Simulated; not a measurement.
# CdTe (P6_3mc): further runs

The runs below take CdTe through relaxation of cell and atoms, with PBEsol.

All numbers are computed with an electronic-structure code; they aren't measurements. Logs are shortened: lines on timing, memory, paths and dates and some standing lists are left out, and cuts for length are marked.

## (1) The crystal as given

It takes space group P6_3mc (No. 186, hexagonal). Conventional cell: a = 4.633 Å, b = 4.633 Å, c = 7.602 Å, α = 90.00°, β = 90.00°, γ = 120.00°. Around Te (site symmetry 3m) lie 4 Cd at 2.84 to 2.85 Å. Around Cd (site symmetry 3m) lie 4 Te at 2.84 to 2.85 Å.

Measurements of this composition are mostly on another form, of space group No. 216.

## (2) Relaxation of cell and atoms, PBEsol

Contents of input.yaml:

```yaml
crystal:
  lattice:
    - [4.6332671542, 0.0, 0.0]
    - [-2.3166335771, 4.012527058, 0.0]
    - [0.0, 0.0, 7.60243218]
  atoms:
    - { symbol: Te, position: [0.6666666667, 0.3333333333, 0.87463544] }
    - { symbol: Te, position: [0.3333333333, 0.6666666667, 0.37463544] }
    - { symbol: Cd, position: [0.6666666667, 0.3333333333, 0.50036456] }
    - { symbol: Cd, position: [0.3333333333, 0.6666666667, 0.00036456] }
kpoints:
  mp_grid: { grid: [7, 7, 4] }
scf:
  occupations: { method: fermi_dirac, width: 0.05 }
hamiltonian:
  xc: pbesol
  pseudopotentials: { kind: all_electron, lapw: { basis_error: 0.002 } }
output:
  forces: true
  stress: true
relax:
  f_tol: 0.01
  max_steps: 60
  cell: {}
```

Potentials or basis: all-electron LAPW, scalar-relativistic.

On the command line:

```console
$ dft run input.yaml --threads 2 --pin off --max-ram 8192MiB --backend cpu --events-out ev --progress --plain --runs-dir out
```

Standard output:

```text
Warning: RAYON_NUM_THREADS=2 ignored (pool sized by the plan → 2); use --threads N
The last accepted step is kept in <dir> (removed where the run ends without a failure and the disk answers)
LAPW: plane waves up to 8.014 Å⁻¹, error target 2.0e-3 eV per atom; small_component_spin mean_spin; Cd in spheres of 1.389 Å, 20 of its electrons in bands, Dirac shells []; Te in spheres of 1.367 Å, 24 of its electrons in bands, Dirac shells [] (how accurate: hamiltonian.pseudopotentials.lapw.basis_error, Limitations)
Engine: dft, aarch64-unknown-linux-gnu
Pseudopotentials: kind: all_electron
Pseudopotential: Te, LAPW, valence charge 24, lapw/all_electron/scalar/gaussian/Te, Koelling and Harmon's equation, gaussian nucleus
Pseudopotential: Cd, LAPW, valence charge 20, lapw/all_electron/scalar/gaussian/Cd, Koelling and Harmon's equation, gaussian nucleus
Functional definition: PBEsol
  exchange = pbesol_x
  correlation = pbesol_c
Crystal: 4 atoms, lattice volume = 141.338 Å³
Basis set: ecut = 244.71717260009257 eV, 1237 PW (Γ), exchange–correlation at level 2
Bands: 53, of which v1, the nominal top of the filled ones, is band 44 counted from 1 (43 counted from 0)
Symmetry: 12 space group operations
Space group: P63mc (ITA 186), of the structure as read, at distance tolerance 5.2e-5 Å
k-points: 24 of 196 (time reversal used)
Non-local potential: Te, projectors of the file, none
Non-local potential: Cd, projectors of the file, none
Initial density: superposition of atomic densities (chi_scale 0.1, normalization cell, long waves kept (reshape's long-wave potential 0.00 eV rms))
Initial wavefunctions: plane waves of lowest kinetic energy (no species holds an atomic orbital)
Functional: x = pbesol(κ = 0.804, μ = 0.12345679012345678), c = pbesol(β = 0.046)
iter 1 solved again at ethr=1.28e-3 eV; its pass at ethr=1.00e-1 eV (dr2=1.13e0 eV) is discarded
SCF iter   1: F=—  HF=-673944.004900 eV  |F-HF|=—  |Δ(HF+E_count)|=         —  Δρ=1.96e-2  dr2=1.13e0  ethr=1.28e-3  ⟨swp⟩=2.0  Hψ=8168  notcnv=0
preconditioner: auto → Resta (q_TF=auto, 2.521 Å⁻¹)  ε∞=3.9  [insulator: Δε(μ)=0.930 eV  Ē_g=11.051 eV  σ=0.050 eV  W_gap=1.00  n_scr=36 (ndim 8)  ℏωp=18.7 eV  f_vac=0.226  D(μ)=0.00/eV (n_scr^D=0)  ε∞_Penn≈3.9]
SCF iter   2: F=—  HF=-673943.590849 eV  |F-HF|=—  |Δ(HF+E_count)|=   4.14e-1  Δρ=9.51e-3  dr2=2.27e-1  ethr=1.28e-3  ⟨swp⟩=2.0  Hψ=3762  notcnv=0
SCF iter   3: F=—  HF=-673943.543065 eV  |F-HF|=—  |Δ(HF+E_count)|=   4.78e-2  Δρ=5.16e-3  dr2=6.86e-2  ethr=2.58e-4  ⟨swp⟩=2.0  Hψ=3622  notcnv=0
iter 4 solved again at ethr=3.65e-6 eV; its pass at ethr=7.80e-5 eV (dr2=3.21e-3 eV) is discarded
SCF iter   4: F=—  HF=-673943.526176 eV  |F-HF|=—  |Δ(HF+E_count)|=   1.69e-2  Δρ=1.35e-3  dr2=3.20e-3  ethr=3.65e-6  ⟨swp⟩=2.0  Hψ=6331  notcnv=0
SCF iter   5: F=—  HF=-673943.527203 eV  |F-HF|=—  |Δ(HF+E_count)|=   1.03e-3  Δρ=2.59e-4  dr2=1.28e-4  ethr=3.63e-6  ⟨swp⟩=2.1  Hψ=3526  notcnv=0
SCF iter   6: F=—  HF=-673943.527385 eV  |F-HF|=—  |Δ(HF+E_count)|=   1.82e-4  Δρ=1.04e-4  dr2=3.22e-5  ethr=1.45e-7  ⟨swp⟩=3.0  Hψ=3649  notcnv=0
SCF iter   7: F=—  HF=-673943.527430 eV  |F-HF|=—  |Δ(HF+E_count)|=   4.51e-5  Δρ=4.57e-5  dr2=6.12e-6  ethr=3.66e-8  ⟨swp⟩=3.0  Hψ=3681  notcnv=0
SCF iter   8: F=—  HF=-673943.527450 eV  |F-HF|=—  |Δ(HF+E_count)|=   2.03e-5  Δρ=1.37e-5  dr2=6.70e-7  ethr=6.95e-9  ⟨swp⟩=3.0  Hψ=3750  notcnv=0
SCF iter   9: F=-673943.527452 eV  HF=-673943.527451 eV  |F-HF|=1.71e-8  |Δ(HF+E_count)|=   1.29e-6  Δρ=3.53e-6  dr2=3.94e-8  ethr=7.62e-10  ⟨swp⟩=3.0  Hψ=3746  notcnv=0
SCF 1 converged in 9 iterations: F = -673943.527452 eV  dr2 = 3.94e-8
relax step   1: F+E_penalty+E_count = -673943.52745152 eV  Δ(F+E_penalty+E_count) = +0.000e0 eV  max|allowed force component| = 5.717e-3 eV/Å  Δτ_max = 0.0000 Å  P = -1.253 GPa  Ω = 141.338 Å³  (9 SCF iters, accepted)
Crystal: 4 atoms, lattice volume = 134.414 Å³
Basis set: ecut = 253.0504738660443 eV, 1237 PW (Γ), exchange–correlation at level 2
Initial density: handed on by an earlier stage of this run
Initial wavefunctions: those handed on with the density
iter 1 solved again at ethr=9.23e-7 eV; its pass at ethr=1.00e-1 eV (dr2=8.12e-4 eV) is discarded
SCF iter   1: F=—  HF=-673943.540795 eV  |F-HF|=—  |Δ(HF+E_count)|=         —  Δρ=4.75e-4  dr2=7.78e-4  ethr=9.23e-7  ⟨swp⟩=4.0  Hψ=6878  notcnv=0
preconditioner: auto → Resta (q_TF=auto, 2.542 Å⁻¹)  ε∞=3.7  [insulator: Δε(μ)=0.733 eV  Ē_g=11.729 eV  σ=0.050 eV  W_gap=1.00  n_scr=36 (ndim 8)  ℏωp=19.2 eV  f_vac=0.223  D(μ)=0.00/eV (n_scr^D=0)  ε∞_Penn≈3.7]
SCF iter   2: F=—  HF=-673943.540651 eV  |F-HF|=—  |Δ(HF+E_count)|=   1.44e-4  Δρ=2.90e-4  dr2=3.00e-4  ethr=8.84e-7  ⟨swp⟩=2.0  Hψ=3505  notcnv=0
iter 3 solved again at ethr=2.55e-8 eV; its pass at ethr=3.41e-7 eV (dr2=2.25e-5 eV) is discarded
SCF iter   3: F=—  HF=-673943.540617 eV  |F-HF|=—  |Δ(HF+E_count)|=   3.33e-5  Δρ=8.09e-5  dr2=2.24e-5  ethr=2.55e-8  ⟨swp⟩=2.0  Hψ=6098  notcnv=0
SCF iter   4: F=—  HF=-673943.540629 eV  |F-HF|=—  |Δ(HF+E_count)|=   1.13e-5  Δρ=5.30e-5  dr2=1.11e-5  ethr=2.55e-8  ⟨swp⟩=2.8  Hψ=3536  notcnv=0
SCF iter   5: F=—  HF=-673943.540625 eV  |F-HF|=—  |Δ(HF+E_count)|=   3.87e-6  Δρ=1.78e-5  dr2=1.01e-6  ethr=1.27e-8  ⟨swp⟩=3.0  Hψ=3777  notcnv=0
SCF iter   6: F=—  HF=-673943.540626 eV  |F-HF|=—  |Δ(HF+E_count)|=   1.39e-6  Δρ=6.48e-6  dr2=1.02e-7  ethr=1.15e-9  ⟨swp⟩=3.0  Hψ=3672  notcnv=0
SCF iter   7: F=-673943.540626 eV  HF=-673943.540626 eV  |F-HF|=4.21e-8  |Δ(HF+E_count)|=   2.49e-7  Δρ=2.30e-6  dr2=1.49e-8  ethr=1.16e-10  ⟨swp⟩=3.0  Hψ=3725  notcnv=0
SCF 2 converged in 7 iterations: F = -673943.540626 eV  dr2 = 1.49e-8
relax step   2: F+E_penalty+E_count = -673943.54062642 eV  Δ(F+E_penalty+E_count) = -1.317e-2 eV  max|allowed force component| = 5.629e-3 eV/Å  Δτ_max = 0.0015 Å  P = +0.741 GPa  Ω = 134.414 Å³  (7 SCF iters, accepted)
Crystal: 4 atoms, lattice volume = 136.905 Å³
Basis set: ecut = 249.97122901779886 eV, 1237 PW (Γ), exchange–correlation at level 2
iter 1 solved again at ethr=1.43e-7 eV; its pass at ethr=1.00e-1 eV (dr2=1.26e-4 eV) is discarded
SCF iter   1: F=—  HF=-673943.545958 eV  |F-HF|=—  |Δ(HF+E_count)|=         —  Δρ=1.66e-4  dr2=9.66e-5  ethr=1.43e-7  ⟨swp⟩=4.0  Hψ=6957  notcnv=0
preconditioner: auto → Resta (q_TF=auto, 2.535 Å⁻¹)  ε∞=3.7  [insulator: Δε(μ)=0.688 eV  Ē_g=11.643 eV  σ=0.050 eV  W_gap=1.00  n_scr=36 (ndim 8)  ℏωp=19.0 eV  f_vac=0.230  D(μ)=0.00/eV (n_scr^D=0)  ε∞_Penn≈3.7]
SCF iter   2: F=—  HF=-673943.545942 eV  |F-HF|=—  |Δ(HF+E_count)|=   1.60e-5  Δρ=1.03e-4  dr2=3.87e-5  ethr=1.10e-7  ⟨swp⟩=2.0  Hψ=3505  notcnv=0
iter 3 solved again at ethr=3.18e-9 eV; its pass at ethr=4.40e-8 eV (dr2=2.80e-6 eV) is discarded
SCF iter   3: F=—  HF=-673943.545940 eV  |F-HF|=—  |Δ(HF+E_count)|=   2.54e-6  Δρ=2.91e-5  dr2=2.80e-6  ethr=3.18e-9  ⟨swp⟩=2.0  Hψ=6098  notcnv=0
SCF iter   4: F=—  HF=-673943.545940 eV  |F-HF|=—  |Δ(HF+E_count)|=   1.68e-8  Δρ=2.11e-5  dr2=1.79e-6  ethr=3.18e-9  ⟨swp⟩=2.3  Hψ=3515  notcnv=0
SCF iter   5: F=—  HF=-673943.545940 eV  |F-HF|=—  |Δ(HF+E_count)|=   2.75e-7  Δρ=8.30e-6  dr2=2.76e-7  ethr=2.03e-9  ⟨swp⟩=3.0  Hψ=3576  notcnv=0
SCF iter   6: F=-673943.545940 eV  HF=-673943.545940 eV  |F-HF|=3.26e-8  |Δ(HF+E_count)|=   2.38e-7  Δρ=2.72e-6  dr2=2.43e-8  ethr=3.13e-10  ⟨swp⟩=3.0  Hψ=3664  notcnv=0
SCF 3 converged in 6 iterations: F = -673943.545940 eV  dr2 = 2.43e-8
relax step   3: F+E_penalty+E_count = -673943.54594027 eV  Δ(F+E_penalty+E_count) = -5.314e-3 eV  max|allowed force component| = 2.211e-4 eV/Å  Δτ_max = 0.0008 Å  P = -0.045 GPa  Ω = 136.905 Å³  (6 SCF iters, accepted)
iter 1 solved again at ethr=2.72e-11 eV; its pass at ethr=1.00e-1 eV (dr2=2.40e-8 eV) is discarded
SCF iter   1: F=—  HF=-673943.545943 eV  |F-HF|=—  |Δ(HF+E_count)|=         —  Δρ=2.70e-6  dr2=2.39e-8  ethr=2.72e-11  ⟨swp⟩=6.2  Hψ=6669  notcnv=0  reapply=1
preconditioner: auto → Resta (q_TF=auto, 2.535 Å⁻¹)  ε∞=3.7  [insulator: Δε(μ)=0.684 eV  Ē_g=11.644 eV  σ=0.050 eV  W_gap=1.00  n_scr=36 (ndim 8)  ℏωp=19.0 eV  f_vac=0.230  D(μ)=0.00/eV (n_scr^D=0)  ε∞_Penn≈3.7]
SCF iter   2: F=-673943.545943 eV  HF=-673943.545943 eV  |F-HF|=3.07e-8  |Δ(HF+E_count)|=   9.21e-8  Δρ=2.00e-6  dr2=1.42e-8  ethr=2.71e-11  ⟨swp⟩=3.0  Hψ=3593  notcnv=0
SCF 4 converged in 2 iterations: F = -673943.545943 eV  dr2 = 1.42e-8
relax step   4: F+E_penalty+E_count = -673943.54594308 eV  Δ(F+E_penalty+E_count) = -2.810e-6 eV  max|allowed force component| = 2.208e-4 eV/Å  Δτ_max = 0.0000 Å  P = -0.045 GPa  Ω = 136.905 Å³  stress off target by 4.62e-2 GPa  SCF on the basis re-selected at this cell (its energy is not comparable with the rows above)  (2 SCF iters)
basis re-selected at this cell: Δ(F+E_penalty+E_count) = -2.810e-6 eV, ΔP = +0.000 GPa vs the last step (what re-selecting the basis moved, after the strain that the cell walked since its last selection, with what the two solves' SCF thresholds leave and, on support functions, any second-order correction that the steps lacked; it is no measure of the basis error at this ecutwfc). This SCF's stress stands 4.62e-2 GPa from its target on what of the cell is left free (relax.cell.stress_tol is 5.00e-2 GPa) and its largest allowed force component is 2.21e-4 eV/Å (relax.f_tol is 1.00e-2 eV/Å): within both
SCF converged after 2 iterations
Free energy (F): -673943.545943 eV
Harris-Foulkes:  -673943.545943 eV  (|F-HF|=3.07e-8)
Internal energy: -673943.545928 eV  (E = F + TS)
E sigma→0 (E₀):  -673943.545935 eV
Entropy (-TS):   -0.000015 eV (-0.004 meV/atom)
Fermi energy:    8.982684 eV
--- Per-component energies (eV) ---
  E_band       = -3292.313145
  E_kinetic    = 709094.805642
  E_xc         = -17700.023756
  E_electrostatic = -1365338.327814  (all electrons and nuclei)
  E_smearing   = -0.000015  (= −TS)
  E_closure    = 0.000000  (closes the sum)
  E_atoms      = -673932.607226  (free atoms, spherical and without spin; not in F)
  Σ components = -673943.545943   (vs F -673943.545943, Δ=0.00e0)
  Basis errors (estimates in eV, not in F): energy 8.6e-4 per atom: plane waves 8.2e-4 (4.9e-4 summed), levels above the bands 7.9e-60, relativity 1.0e-8, radial functions 3.5e-5, core shells 6.8e-7; eigenvalues (radial functions only) 7.8e-7; not estimated: angular momenta, meshes, grids; target (lapw.basis_error) 2.0e-3; muffin-tin radii Cd 1.374 Å, Te 1.352 Å
--- Forces (eV/Å), atoms counted from 1 ---
  atom   1  Te     0.00000000     0.00000000    -0.00022113
  atom   2  Te    -0.00000000    -0.00000000    -0.00022113
  atom   3  Cd     0.00000000     0.00000000     0.00022047
  atom   4  Cd    -0.00000000    -0.00000000     0.00022047
  max |Σ_I F_I| component: 1.33e-6 eV/Å
--- Stress (GPa, compression-positive) ---
       -0.044139       0.000000      -0.000000
       -0.000000      -0.044139       0.000000
       -0.000000       0.000000      -0.046220
  P = ⅓ Tr σ = -0.0448 GPa (-0.448 kbar)
--- Relaxed structure (3 steps of the walk, 3 accepted, 1 SCFs on fresh bases) ---
  F+E_penalty+E_count = -673943.54594308 eV   max|allowed force component| = 2.208e-4 eV/Å   (the final SCF, on the basis selected at the relaxed cell)
  cell:  # Å, volume = 136.9051 Å³
    - [4.585406252146637, 8.856045900381419e-19, 1.831712113583758e-18]
    - [-2.2927031260733184, 3.9710783010309805, -9.158560567918796e-19]
    - [3.005539428970985e-18, -1.124347109871635e-33, 7.518535122567055]
  atoms:
    - { symbol: Te, position: [0.6666666666666666, 0.3333333333333333, 0.8747301392655457] }
    - { symbol: Te, position: [0.3333333333333333, 0.6666666666666666, 0.3747301392655456] }
    - { symbol: Cd, position: [0.6666666666666666, 0.3333333333333333, 0.5002698607344545] }
    - { symbol: Cd, position: [0.3333333333333333, 0.6666666666666666, 0.0002698607344544456] }
```

It took 80 s on 2 threads of Arm Neoverse V2, shared host; peak memory 0.51 GiB.

Results:

| Property | Result |
| --- | --- |
| Free energy | -673943.5459 eV |
| Relaxed volume | 34.23 Å³/atom |
| Relaxed cell | a = 4.585 Å, b = 4.585 Å, c = 7.519 Å, α = 90.00°, β = 90.00°, γ = 120.00° |
| Space group after relaxing (to 0.05 Å) | P6_3mc (No. 186) |
| Energy gained by relaxing | 4.6 meV/atom |
| Ionic steps | 4 |
| Pressure after relaxing | 0.0 GPa |
| Band gap on the k mesh | 0.68 eV |

The path:
```csv
step,energy change (eV),largest force (eV/Å),volume (Å³)
1,0.0000,0.0057,141.34
2,-0.0132,0.0056,134.41
3,-0.0185,0.0002,136.91
4,-0.0185,0.0002,136.91
```

Final structure:
```
Te Cd
1.0
     4.58541    0.00000    0.00000
    -2.29270    3.97108    0.00000
     0.00000    0.00000    7.51854
Te Cd
2 2
Cartesian
  2.2927 1.3237 6.5767
  0.0000 2.6474 2.8174
  2.2927 1.3237 3.7613
  0.0000 2.6474 0.0020
```

Caveat: spin-orbit coupling is left out, which moves the levels of the heavy elements; an odd mesh through Γ misses points on the zone boundary, where band edges often lie.

[end of part 1 of 2]
